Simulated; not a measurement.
# Hf2Si: symmetry broken, then relaxed, part 2 of 4

The task, for Hf2Si: relax the cell, break the symmetry and see whether a relaxation comes back and disturb the structure and relax it again.

DFT LDA, scalar-relativistic, plane waves, PAW. The steps go on from the part before.

### 3 Full relaxation

input.yaml

```yaml
crystal:
  lattice:
    - [-3.275352224, 3.275352224, 2.582823393]
    - [3.275352224, -3.275352224, 2.582823393]
    - [3.275352224, 3.275352224, -2.582823393]
  atoms:
    - { symbol: Hf, position: [0.84351362, 0.65648638, 0.5] }
    - { symbol: Hf, position: [0.34351362, 0.84351362, 0.18702724] }
    - { symbol: Hf, position: [0.15648638, 0.34351362, 0.5] }
    - { symbol: Hf, position: [0.65648638, 0.15648638, 0.81297276] }
    - { symbol: Si, position: [0.75, 0.75, 0.0] }
    - { symbol: Si, position: [0.25, 0.25, 0.0] }
basis:
  ecutwfc: 420
kpoints:
  mp_grid: { grid: [10, 10, 10] }
hamiltonian:
  xc: lda
scf:
  occupations: { method: gaussian, width: 0.1 }
output:
  forces: true
  stress: true
  eigenvalues: true
  write_density: true
  write_potential: true
  elf: true
  volumetric_format: npy
relax:
  adjacent_minimum: "off"
  f_tol: 0.005
  max_steps: 80
  cell: { stress_tol: 0.05 }
```

Started as:

```
$ dft run input.yaml --threads 2 --pin off --max-ram 5120MiB --backend cpu --events-out ev --progress --plain --runs-dir out
```

Output:

```text
Warning: RAYON_NUM_THREADS=2 ignored (pool sized by the plan → 2); use --threads N
Engine: dft, aarch64-unknown-linux-gnu
Pseudopotentials: kind: paw
Pseudopotential: Hf, paw, valence charge 26, recommended cutoff 420 eV (normal), Hf.paw
Pseudopotential: Si, paw, valence charge 4, recommended cutoff 420 eV (normal), Si.paw
Functional definition: SPW92
  exchange = slater_x
  correlation = pw_c
Crystal: 6 atoms, lattice volume = 110.833 Å³
Basis set: ecut = 420 eV, 2153 PW (Γ)
Bands: 68, of which v1, the nominal top of the filled ones, is band 56 counted from 1 (55 counted from 0)
Symmetry: 16 space group operations
Space group: I4/mcm (ITA 140), of the structure as read, at distance tolerance 4.8e-5 Å
k-points: 102 of 1000
Non-local potential: Hf, projectors of the file, l = 0: 3, l = 1: 2, l = 2: 2, l = 3: 3
Non-local potential: Si, projectors of the file, l = 0: 2, l = 1: 2, l = 2: 2
PAW form: soft (Blöchl's): semilocal exchange-correlation on the pseudo side does not see the compensation charge
PAW frozen core: Hf, regenerated for the run's functional, and the local potential with it (the file was generated under x = pbe(κ = 0.804, μ = 0.2195149727645171), c = pbe(β = 0.06672455060314922))
PAW frozen core: Si, regenerated for the run's functional, and the local potential with it (the file was generated under x = pbe(κ = 0.804, μ = 0.2195149727645171), c = pbe(β = 0.06672455060314922))
PAW one-centre angular grid: Hf, 590 points (default); XC on 64 Gauss nodes
PAW one-centre angular grid: Si, 110 points (default); XC on 64 Gauss nodes
Initial density: superposition of atomic densities (neutral atoms: chi_scale 0, normalization atom), corrected by the library's trained network
Initial wavefunctions: pseudopotential atomic-orbital guess
Functional: x = slater, c = lda
SCF iter   1: F=—  HF=-63129.393426 eV  |F-HF|=—  |Δ(HF+E_count)|=         —  Δρ=5.89e-3  dr2=2.95e-2  ethr=1.77e-3  ⟨swp⟩=5.4  Hψ=23300  notcnv=0  defer=44
preconditioner: auto → Kerker (q_TF=auto, 2.733 Å⁻¹)  [metal: Δε(μ)=0.020 eV  Ē_g=16.970 eV  σ=0.100 eV  W_gap=0.11  n_scr=38 (ndim 8)  ℏωp=36.0 eV  f_vac=0.000  D(μ)=2.37/eV (n_scr^D=16)]
SCF iter   2: F=—  HF=-63129.389438 eV  |F-HF|=—  |Δ(HF+E_count)|=   3.99e-3  Δρ=3.54e-3  dr2=1.31e-2  ethr=2.63e-5  ⟨swp⟩=3.0  Hψ=11884  notcnv=0  defer=61
SCF iter   3: F=—  HF=-63129.388099 eV  |F-HF|=—  |Δ(HF+E_count)|=   1.34e-3  Δρ=1.11e-3  dr2=1.56e-3  ethr=1.17e-5  ⟨swp⟩=2.0  Hψ=10422  notcnv=0  defer=61
SCF iter   4: F=—  HF=-63129.386540 eV  |F-HF|=—  |Δ(HF+E_count)|=   1.56e-3  Δρ=4.49e-4  dr2=1.80e-4  ethr=1.39e-6  ⟨swp⟩=2.0  Hψ=12085  notcnv=0  defer=61
SCF iter   5: F=—  HF=-63129.386456 eV  |F-HF|=—  |Δ(HF+E_count)|=   8.37e-5  Δρ=8.66e-5  dr2=1.27e-5  ethr=1.61e-7  ⟨swp⟩=2.0  Hψ=11576  notcnv=0  defer=61
SCF iter   6: F=—  HF=-63129.386453 eV  |F-HF|=—  |Δ(HF+E_count)|=   3.17e-6  Δρ=2.98e-5  dr2=1.04e-6  ethr=1.13e-8  ⟨swp⟩=2.1  Hψ=11990  notcnv=0  defer=61
SCF iter   7: F=-63129.386452 eV  HF=-63129.386452 eV  |F-HF|=4.22e-8  |Δ(HF+E_count)|=   3.32e-7  Δρ=5.97e-6  dr2=6.98e-8  ethr=8.93e-11  ⟨swp⟩=13.7  Hψ=58042  notcnv=0
SCF 1 converged in 7 iterations: F = -63129.386452 eV  dr2 = 6.98e-8
relax step   1: F+E_penalty+E_count = -63129.38645240 eV  Δ(F+E_penalty+E_count) = +0.000e0 eV  max|allowed force component| = 2.168e-2 eV/Å  Δτ_max = 0.0000 Å  P = -6.239 GPa  Ω = 110.833 Å³  (7 SCF iters, dr2 threshold 1.00e-7 eV, accepted)
Crystal: 6 atoms, lattice volume = 97.798 Å³
Basis set: ecut = 420 eV, 1929 PW (Γ)
Initial density: handed on by an earlier stage of this run
Initial wavefunctions: those handed on with the density
iter 1 solved again at ethr=8.62e-6 eV; its pass at ethr=3.10e-3 eV (dr2=9.65e-3 eV) is discarded
SCF iter   1: F=—  HF=-63129.103281 eV  |F-HF|=—  |Δ(HF+E_count)|=         —  Δρ=4.95e-3  dr2=1.09e-2  ethr=8.62e-6  ⟨swp⟩=2.2  Hψ=37541  notcnv=0
preconditioner: auto → Kerker (q_TF=auto, 2.791 Å⁻¹)  [metal: Δε(μ)=0.011 eV  Ē_g=17.003 eV  σ=0.100 eV  W_gap=0.06  n_scr=34 (ndim 8)  ℏωp=38.3 eV  f_vac=0.000  D(μ)=2.08/eV (n_scr^D=12)]
SCF iter   2: F=—  HF=-63129.097348 eV  |F-HF|=—  |Δ(HF+E_count)|=   5.93e-3  Δρ=2.28e-3  dr2=3.31e-3  ethr=8.62e-6  ⟨swp⟩=2.0  Hψ=12608  notcnv=0
SCF iter   3: F=—  HF=-63129.096460 eV  |F-HF|=—  |Δ(HF+E_count)|=   8.88e-4  Δρ=1.04e-3  dr2=9.41e-4  ethr=2.95e-6  ⟨swp⟩=2.0  Hψ=11784  notcnv=0
SCF iter   4: F=—  HF=-63129.096243 eV  |F-HF|=—  |Δ(HF+E_count)|=   2.17e-4  Δρ=5.28e-4  dr2=2.31e-4  ethr=8.40e-7  ⟨swp⟩=2.0  Hψ=12646  notcnv=0
SCF iter   5: F=—  HF=-63129.096147 eV  |F-HF|=—  |Δ(HF+E_count)|=   9.68e-5  Δρ=6.38e-5  dr2=4.63e-6  ethr=2.06e-7  ⟨swp⟩=2.0  Hψ=12643  notcnv=0
SCF iter   6: F=—  HF=-63129.096148 eV  |F-HF|=—  |Δ(HF+E_count)|=   1.67e-6  Δρ=1.76e-5  dr2=3.25e-7  ethr=5.36e-10  ⟨swp⟩=8.7  Hψ=58681  notcnv=0
SCF iter   7: F=-63129.096148 eV  HF=-63129.096148 eV  |F-HF|=1.42e-8  |Δ(HF+E_count)|=   3.98e-7  Δρ=4.63e-6  dr2=2.57e-8  ethr=2.90e-10  ⟨swp⟩=10.2  Hψ=60270  notcnv=0
SCF 2 converged in 7 iterations: F = -63129.096148 eV  dr2 = 2.57e-8
relax step   2: F+E_penalty+E_count = -63129.09614779 eV  Δ(F+E_penalty+E_count) = +2.903e-1 eV  max|allowed force component| = 3.403e-1 eV/Å  Δτ_max = 0.0287 Å  P = +14.519 GPa  Ω = 97.798 Å³  energy of the carried Pulay correction = +3.059e-3 eV  (7 SCF iters, dr2 threshold 6.00e-7 eV, rejected (line search))
Crystal: 6 atoms, lattice volume = 106.591 Å³
Basis set: ecut = 420 eV, 2113 PW (Γ)
iter 1 solved again at ethr=9.12e-6 eV; its pass at ethr=3.10e-3 eV (dr2=1.02e-2 eV) is discarded
SCF iter   1: F=—  HF=-63129.486962 eV  |F-HF|=—  |Δ(HF+E_count)|=         —  Δρ=3.90e-3  dr2=1.10e-2  ethr=9.12e-6  ⟨swp⟩=2.2  Hψ=35415  notcnv=0
preconditioner: auto → Kerker (q_TF=auto, 2.751 Å⁻¹)  [metal: Δε(μ)=0.006 eV  Ē_g=17.044 eV  σ=0.100 eV  W_gap=0.03  n_scr=34 (ndim 8)  ℏωp=36.7 eV  f_vac=0.000  D(μ)=2.38/eV (n_scr^D=16)]
SCF iter   2: F=—  HF=-63129.483263 eV  |F-HF|=—  |Δ(HF+E_count)|=   3.70e-3  Δρ=1.96e-3  dr2=4.37e-3  ethr=9.12e-6  ⟨swp⟩=2.0  Hψ=11839  notcnv=0
SCF iter   3: F=—  HF=-63129.482395 eV  |F-HF|=—  |Δ(HF+E_count)|=   8.68e-4  Δρ=7.89e-4  dr2=9.66e-4  ethr=3.91e-6  ⟨swp⟩=2.0  Hψ=12596  notcnv=0
SCF iter   4: F=—  HF=-63129.482013 eV  |F-HF|=—  |Δ(HF+E_count)|=   3.82e-4  Δρ=4.25e-4  dr2=1.59e-4  ethr=8.63e-7  ⟨swp⟩=2.0  Hψ=12646  notcnv=0
SCF iter   5: F=—  HF=-63129.481945 eV  |F-HF|=—  |Δ(HF+E_count)|=   6.90e-5  Δρ=5.01e-5  dr2=2.82e-6  ethr=1.42e-7  ⟨swp⟩=2.0  Hψ=12646  notcnv=0
SCF iter   6: F=—  HF=-63129.481944 eV  |F-HF|=—  |Δ(HF+E_count)|=   3.40e-7  Δρ=1.64e-5  dr2=3.82e-7  ethr=2.52e-9  ⟨swp⟩=2.0  Hψ=12651  notcnv=0
SCF iter   7: F=—  HF=-63129.481944 eV  |F-HF|=—  |Δ(HF+E_count)|=   2.69e-7  Δρ=3.71e-6  dr2=1.78e-8  ethr=3.41e-10  ⟨swp⟩=2.0  Hψ=11029  notcnv=0
SCF iter   8: F=—  HF=-63129.481944 eV  |F-HF|=—  |Δ(HF+E_count)|=   6.82e-9  Δρ=7.62e-7  dr2=6.47e-10  ethr=1.59e-11  ⟨swp⟩=2.0  Hψ=12651  notcnv=0
SCF iter   9: F=-63129.481944 eV  HF=-63129.481944 eV  |F-HF|=7.28e-12  |Δ(HF+E_count)|=  2.98e-10  Δρ=1.60e-7  dr2=2.41e-11  ethr=1.00e-12  ⟨swp⟩=7.6  Hψ=41360  notcnv=0
SCF 3 converged in 9 iterations: F = -63129.481944 eV  dr2 = 2.41e-11
relax step   3: F+E_penalty+E_count = -63129.48194391 eV  Δ(F+E_penalty+E_count) = -9.549e-2 eV  max|allowed force component| = 8.681e-3 eV/Å  Δτ_max = 0.0020 Å  P = -0.688 GPa  Ω = 106.591 Å³  energy of the carried Pulay correction = +9.552e-4 eV  (9 SCF iters, accepted)
Crystal: 6 atoms, lattice volume = 106.131 Å³
iter 1 solved again at ethr=2.94e-8 eV; its pass at ethr=3.10e-3 eV (dr2=3.29e-5 eV) is discarded
SCF iter   1: F=—  HF=-63129.483134 eV  |F-HF|=—  |Δ(HF+E_count)|=         —  Δρ=1.80e-4  dr2=2.90e-5  ethr=2.94e-8  ⟨swp⟩=3.3  Hψ=33934  notcnv=0
preconditioner: auto → Kerker (q_TF=auto, 2.753 Å⁻¹)  [metal: Δε(μ)=0.003 eV  Ē_g=16.983 eV  σ=0.100 eV  W_gap=0.01  n_scr=34 (ndim 8)  ℏωp=36.8 eV  f_vac=0.000  D(μ)=2.36/eV (n_scr^D=16)]
SCF iter   2: F=—  HF=-63129.483125 eV  |F-HF|=—  |Δ(HF+E_count)|=   8.72e-6  Δρ=9.59e-5  dr2=1.28e-5  ethr=2.59e-8  ⟨swp⟩=2.8  Hψ=12590  notcnv=0
SCF iter   3: F=—  HF=-63129.483123 eV  |F-HF|=—  |Δ(HF+E_count)|=   2.38e-6  Δρ=4.12e-5  dr2=3.00e-6  ethr=1.15e-8  ⟨swp⟩=2.0  Hψ=10990  notcnv=0
SCF iter   4: F=-63129.483121 eV  HF=-63129.483121 eV  |F-HF|=3.48e-7  |Δ(HF+E_count)|=   1.37e-6  Δρ=2.16e-5  dr2=3.76e-7  ethr=5.36e-10  ⟨swp⟩=8.1  Hψ=55681  notcnv=0
SCF 4 converged in 4 iterations: F = -63129.483121 eV  dr2 = 3.76e-7
relax step   4: F+E_penalty+E_count = -63129.48312096 eV  Δ(F+E_penalty+E_count) = -1.177e-3 eV  max|allowed force component| = 4.265e-3 eV/Å  Δτ_max = 0.0014 Å  P = -0.022 GPa  Ω = 106.131 Å³  energy of the carried Pulay correction = +1.061e-3 eV  (4 SCF iters, dr2 threshold 6.00e-7 eV, accepted)
Initial wavefunctions: pseudopotential atomic-orbital guess (no wavefunctions were taken with the density)
iter 1 solved again at ethr=1.19e-7 eV; its pass at ethr=3.10e-3 eV (dr2=1.33e-4 eV) is discarded
SCF iter   1: F=—  HF=-63129.482138 eV  |F-HF|=—  |Δ(HF+E_count)|=         —  Δρ=5.55e-5  dr2=7.35e-7  ethr=1.19e-7  ⟨swp⟩=3.0  Hψ=41454  notcnv=0
preconditioner: auto → Kerker (q_TF=auto, 2.753 Å⁻¹)  [metal: Δε(μ)=0.003 eV  Ē_g=16.986 eV  σ=0.100 eV  W_gap=0.02  n_scr=34 (ndim 8)  ℏωp=36.8 eV  f_vac=0.000  D(μ)=2.36/eV (n_scr^D=16)]
SCF iter   2: F=—  HF=-63129.482135 eV  |F-HF|=—  |Δ(HF+E_count)|=   2.27e-6  Δρ=2.80e-5  dr2=2.66e-7  ethr=6.57e-10  ⟨swp⟩=3.3  Hψ=16243  notcnv=0
SCF iter   3: F=—  HF=-63129.482135 eV  |F-HF|=—  |Δ(HF+E_count)|=   1.02e-7  Δρ=1.73e-5  dr2=8.54e-8  ethr=2.38e-10  ⟨swp⟩=2.0  Hψ=11738  notcnv=0
SCF iter   4: F=—  HF=-63129.482135 eV  |F-HF|=—  |Δ(HF+E_count)|=   1.95e-8  Δρ=2.25e-6  dr2=5.18e-9  ethr=7.62e-11  ⟨swp⟩=2.0  Hψ=12644  notcnv=0
SCF iter   5: F=—  HF=-63129.482135 eV  |F-HF|=—  |Δ(HF+E_count)|=   1.69e-9  Δρ=4.57e-7  dr2=3.50e-10  ethr=4.63e-12  ⟨swp⟩=2.4  Hψ=12015  notcnv=0
SCF iter   6: F=-63129.482135 eV  HF=-63129.482135 eV  |F-HF|=2.18e-11  |Δ(HF+E_count)|=  1.53e-10  Δρ=1.07e-7  dr2=2.14e-11  ethr=1.00e-12  ⟨swp⟩=7.3  Hψ=38953  notcnv=0
SCF 5 converged in 6 iterations: F = -63129.482135 eV  dr2 = 2.14e-11
relax step   5: F+E_penalty+E_count = -63129.48213517 eV  Δ(F+E_penalty+E_count) = +9.858e-4 eV  max|allowed force component| = 4.551e-3 eV/Å  Δτ_max = 0.0000 Å  P = -0.028 GPa  Ω = 106.131 Å³  stress off target by 4.49e-2 GPa  SCF on the basis re-selected at this cell (its energy is not comparable with the rows above)  (6 SCF iters)
basis re-selected at this cell: Δ(F+E_penalty+E_count) = +9.858e-4 eV, ΔP = -0.006 GPa vs the last step (what re-selecting the basis moved, of the pressure what is left beyond the Pulay correction that the steps carried, after the strain that the cell walked since its last selection, with what the two solves' SCF thresholds leave and, on support functions, any second-order correction that the steps lacked; it is no measure of the basis error at this ecutwfc). This SCF's stress stands 4.49e-2 GPa from its target on what of the cell is left free (relax.cell.stress_tol is 5.00e-2 GPa) and its largest allowed force component is 4.55e-3 eV/Å (relax.f_tol is 5.00e-3 eV/Å): within both
SCF converged after 6 iterations
Free energy (F): -63129.482135 eV
Harris-Foulkes:  -63129.482135 eV  (|F-HF|=2.18e-11)
Internal energy: -63129.470325 eV  (E = F + TS)
E sigma→0 (E₀):  -63129.476230 eV
Entropy (-TS):   -0.011810 eV (-1.968 meV/atom)
Fermi energy:    18.917040 eV
--- Per-component energies (eV) ---
  E_band       = 209.761316
  E_kinetic    = 1792.262178
  E_local      = -21732.666550  (includes V_loc(G=0)·N_el)
  E_nonlocal   = -4876.439436
  E_hartree    = 10273.428063
  E_xc         = -1306.914327
  E_vxc        = -1169.845574  (∫ρ·V_xc dr)
  E_paw        = -27716.575192  (= ΣΔE_a)
  E_vpaw       = 5649.594797  (= ΣTr[D̂ρ^β])
  E_aug_tail   = 0.000005  (compensation charges beyond the density's cutoff)
  E_ewald      = -19572.562698
  E_core_change = 9.997632  (= ΣΔE_core)
  E_smearing   = -0.011810  (= −TS)
  E_closure    = -0.000000  (closes the sum)
  Σ components = -63129.482135   (vs F -63129.482135, Δ=0.00e0)
--- Forces (eV/Å), atoms counted from 1 ---
  atom   1  Hf     0.00455090    -0.00455090     0.00000000
  atom   2  Hf    -0.00455090    -0.00455090     0.00000000
  atom   3  Hf    -0.00455090     0.00455090     0.00000000
  atom   4  Hf     0.00455090     0.00455090     0.00000000
  atom   5  Si     0.00000000     0.00000000     0.00000000
  atom   6  Si    -0.00000000     0.00000000     0.00000000
  max |Σ_I F_I| component: 1.39e-17 eV/Å
--- Stress (GPa, compression-positive) ---
       -0.019281       0.000000       0.000000
        0.000000      -0.019281       0.000000
        0.000000       0.000000      -0.044885
  P = ⅓ Tr σ = -0.0278 GPa (-0.278 kbar)
--- Band table (eV; the first three rows and the last of 102) ---
  k-point 0: bands = ["-42.3034", "-42.2607", "-42.2131", "-42.2131", "-11.2942", "-11.2796", "-11.1358", "-11.1358", "-11.1029", "-11.1029", "-10.9870", "-10.9527", "-10.9516", "-10.5978", "-10.5803", "-10.5803", "7.6216", "7.6870", "7.6885", "7.6903", "7.6915", "7.7012", "7.7012", "7.7042", "7.7090", "7.7090", "7.7117", "7.7117", "7.7168", "7.7178", "7.7206", "7.7289", "7.7290", "7.7290", "7.7300", "7.7355", "7.7359", "7.7372", "7.7372", "7.7465", "7.7653", "7.7653", "7.7693", "7.7693", "8.2083", "12.7957", "14.9349", "15.2864", "15.6818", "15.6818", "17.5610", "17.5610", "17.6145", "17.6145", "17.8901", "18.0571", "20.9893", "21.0080", "21.0139", "21.4998", "21.4998", "21.6212", "21.6212", "22.4478", "23.4046", "24.4242", "24.8755", "24.9556"]
  k-point 1: bands = ["-42.3020", "-42.2604", "-42.2148", "-42.2131", "-11.2879", "-11.2873", "-11.1355", "-11.1268", "-11.1204", "-11.1031", "-10.9820", "-10.9564", "-10.9244", "-10.6017", "-10.5965", "-10.5806", "7.6303", "7.6874", "7.6885", "7.6899", "7.6919", "7.7005", "7.7010", "7.7023", "7.7101", "7.7108", "7.7110", "7.7117", "7.7168", "7.7180", "7.7196", "7.7287", "7.7287", "7.7313", "7.7320", "7.7352", "7.7358", "7.7364", "7.7364", "7.7467", "7.7639", "7.7653", "7.7681", "7.7695", "8.2731", "12.8417", "14.7918", "14.7938", "15.8373", "16.1212", "17.4009", "17.4871", "17.5676", "17.6207", "17.9380", "18.1047", "20.6205", "20.9890", "21.0529", "21.2481", "21.3755", "21.6471", "22.2384", "22.7140", "23.6461", "24.3473", "24.8610", "24.9506"]
  k-point 2: bands = ["-42.2982", "-42.2594", "-42.2196", "-42.2131", "-11.3005", "-11.2677", "-11.1703", "-11.1323", "-11.1036", "-11.0899", "-10.9848", "-10.9554", "-10.8678", "-10.6397", "-10.6135", "-10.5815", "7.6480", "7.6853", "7.6882", "7.6931", "7.6933", "7.6943", "7.6992", "7.7049", "7.7090", "7.7120", "7.7128", "7.7151", "7.7167", "7.7179", "7.7190", "7.7270", "7.7276", "7.7341", "7.7346", "7.7350", "7.7353", "7.7359", "7.7376", "7.7465", "7.7600", "7.7645", "7.7653", "7.7700", "8.4611", "12.9694", "14.1463", "14.5428", "16.1113", "16.3774", "17.2811", "17.4206", "17.6034", "17.6132", "17.9098", "18.0526", "20.3581", "20.8502", "20.9256", "21.0558", "21.1698", "21.9478", "23.1130", "23.1603", "23.9828", "24.2032", "24.6527", "24.9170"]
  k-point 101: bands = ["-42.2583", "-42.2447", "-42.2447", "-42.2430", "-11.3763", "-11.3004", "-11.2297", "-11.0424", "-11.0424", "-11.0040", "-10.9519", "-10.8734", "-10.7423", "-10.7423", "-10.7111", "-10.7111", "7.6763", "7.6871", "7.6938", "7.6938", "7.6945", "7.6945", "7.7002", "7.7014", "7.7141", "7.7171", "7.7193", "7.7193", "7.7241", "7.7241", "7.7283", "7.7287", "7.7331", "7.7333", "7.7333", "7.7351", "7.7351", "7.7372", "7.7381", "7.7441", "7.7441", "7.7465", "7.7524", "7.7578", "9.8082", "13.1550", "13.8675", "13.8675", "14.0581", "16.5868", "16.8275", "16.8275", "17.9834", "18.4446", "18.9199", "19.2340", "19.2866", "19.2866", "20.2522", "20.3252", "20.6731", "20.6731", "23.5853", "23.6224", "24.0963", "24.0963", "24.1792", "24.1792"]
--- Relaxed structure (4 steps of the walk, 3 accepted, 1 SCFs on fresh bases) ---
  F+E_penalty+E_count = -63129.48213517 eV   max|allowed force component| = 4.551e-3 eV/Å   (the final SCF, on the basis selected at the relaxed cell)
  cell:  # Å, volume = 106.1314 Å³
    - [-3.224184997667494, 3.224184997667494, 2.552372276923829]
    - [3.224184997667494, -3.224184997667494, 2.552372276923829]
    - [3.224184997667494, 3.224184997667494, -2.552372276923829]
  atoms:
    - { symbol: Hf, position: [0.8434527142839221, 0.656547285716078, 0.5000000000000001] }
    - { symbol: Hf, position: [0.3434527142839221, 0.8434527142839221, 0.18690542856784412] }
    - { symbol: Hf, position: [0.15654728571607796, 0.3434527142839221, 0.5] }
    - { symbol: Hf, position: [0.6565472857160782, 0.15654728571607804, 0.813094571432156] }
    - { symbol: Si, position: [0.75, 0.75, -2.2067899843790075e-20] }
    - { symbol: Si, position: [0.25, 0.25, -2.206789984379006e-20] }
```

It took 2.2 min on 2 threads of Arm Neoverse V2, shared host; peak memory 0.79 GiB.

The steps of the relaxation:

| step | energy from step 1 (eV/cell) | largest force component (eV/Å) | pressure (GPa) | volume (Å³) |
| --- | --- | --- | --- | --- |
| 1 | 0.0000 | 0.0217 | -6.24 | 110.83 |
| 2 | 0.2903 | 0.3403 | 14.52 | 97.80 |
| 3 | -0.0955 | 0.0087 | -0.69 | 106.59 |
| 4 | -0.0967 | 0.0043 | -0.02 | 106.13 |
| 5 | -0.0957 | 0.0046 | -0.03 | 106.13 |

Step 1 is the start. Step 5 repeats the geometry before it on a plane-wave basis chosen anew for that cell, so its energy need not be comparable with the rows above. Step 2 was tried and not accepted.

Lengths and angles in the start's conventional setting:

|  | before | after | change |
| --- | --- | --- | --- |
| a (Å) | 6.551 | 6.448 | -1.6 % |
| b (Å) | 6.551 | 6.448 | -1.6 % |
| c (Å) | 5.166 | 5.105 | -1.2 % |
| volume (Å³/atom) | 18.47 | 17.69 | -4.2 % |
| shortest distance (Å) | 2.583 | 2.552 | -1.2 % |
| space group (0.01 Å) | I4/mcm | I4/mcm | same |

The run keeps the 16 symmetry operations of the start, so it could not have lowered the symmetry.

The maps below are laid out on this run's own conventional cell (a, b, c = 6.448, 6.448, 5.105 Å).

Density in a lattice plane of the grid's cell (edges 6.45 and 6.45 Å, at 0.000 of the third edge), which holds Hf.

Values in e/Å³, 12 rows by 12 columns:
```
 0.31  0.27  0.20  0.17  0.18  0.19  0.41  5.50 13.17  3.27  0.30  0.27
 0.22  0.30  0.38  0.24  0.17  0.18  0.63 13.18 31.93  7.64  0.38  0.20
 0.31  3.28  7.65  1.97  0.24  0.17  0.31  3.27  7.65  1.97  0.24  0.17
 0.63 13.19 31.94  7.65  0.38  0.20  0.22  0.30  0.38  0.24  0.17  0.18
 0.41  5.50 13.18  3.27  0.30  0.27  0.31  0.27  0.20  0.17  0.18  0.19
 0.24  0.41  0.63  0.31  0.22  0.31  0.37  0.31  0.22  0.31  0.63  0.41
 0.41  0.19  0.18  0.17  0.20  0.27  0.31  0.27  0.30  3.27 13.18  5.50
 0.63  0.18  0.17  0.24  0.38  0.30  0.22  0.20  0.38  7.65 31.94 13.19
 0.31  0.17  0.24  1.97  7.65  3.27  0.31  0.17  0.24  1.97  7.65  3.28
 0.22  0.20  0.38  7.64 31.93 13.18  0.63  0.18  0.17  0.24  0.38  0.30
 0.31  0.27  0.30  3.27 13.17  5.50  0.41  0.19  0.18  0.17  0.20  0.27
 0.37  0.31  0.22  0.31  0.63  0.41  0.24  0.41  0.63  0.31  0.22  0.31
```
Columns run along the first of these edges and rows up along the second, over one cell in 12 and 12 even steps from the bottom left corner. Atoms in the plane (fractional): Hf at (0.66, 0.84), Hf at (0.84, 0.34), Hf at (0.34, 0.16), Hf at (0.16, 0.66).

ELF in the same plane.

Ten even steps from '0' (0.13) to '9' (0.84):
```
765432100110015786300356
543222234430059999720145
310000124530179999940033
001232002420069999830122
026887410220026887410220
069999830122001232002420
179999940033310000124530
059999720145543222234430
015786300356765432100110
000110002467776420001100
001100123456765300368751
003443222234554102799995
103542100001333004999997
002420023210022103899996
002201478862002201478862
022103899996002420023210
333004999997103542100001
554102799995003443222234
765300368751001100123456
776420001100000110002467
```
Columns run along the first of these edges and rows up along the second, over one cell in 24 and 20 even steps from the bottom left corner. Atoms in the plane (fractional): Hf at (0.66, 0.84), Hf at (0.84, 0.34), Hf at (0.34, 0.16), Hf at (0.16, 0.66).

Both are smooth fields of the valence electrons: close to the nuclei they are not physical.

The highest ELF values outside the cores: 0.79 beside Si, off the lines to its neighbours, 1.0 Å from Si; 0.72 between the atoms, 1.9 Å from Hf; 0.68 in the shell around Si, 1.1 Å from Si.

(Part 2 of 4 ends here.)
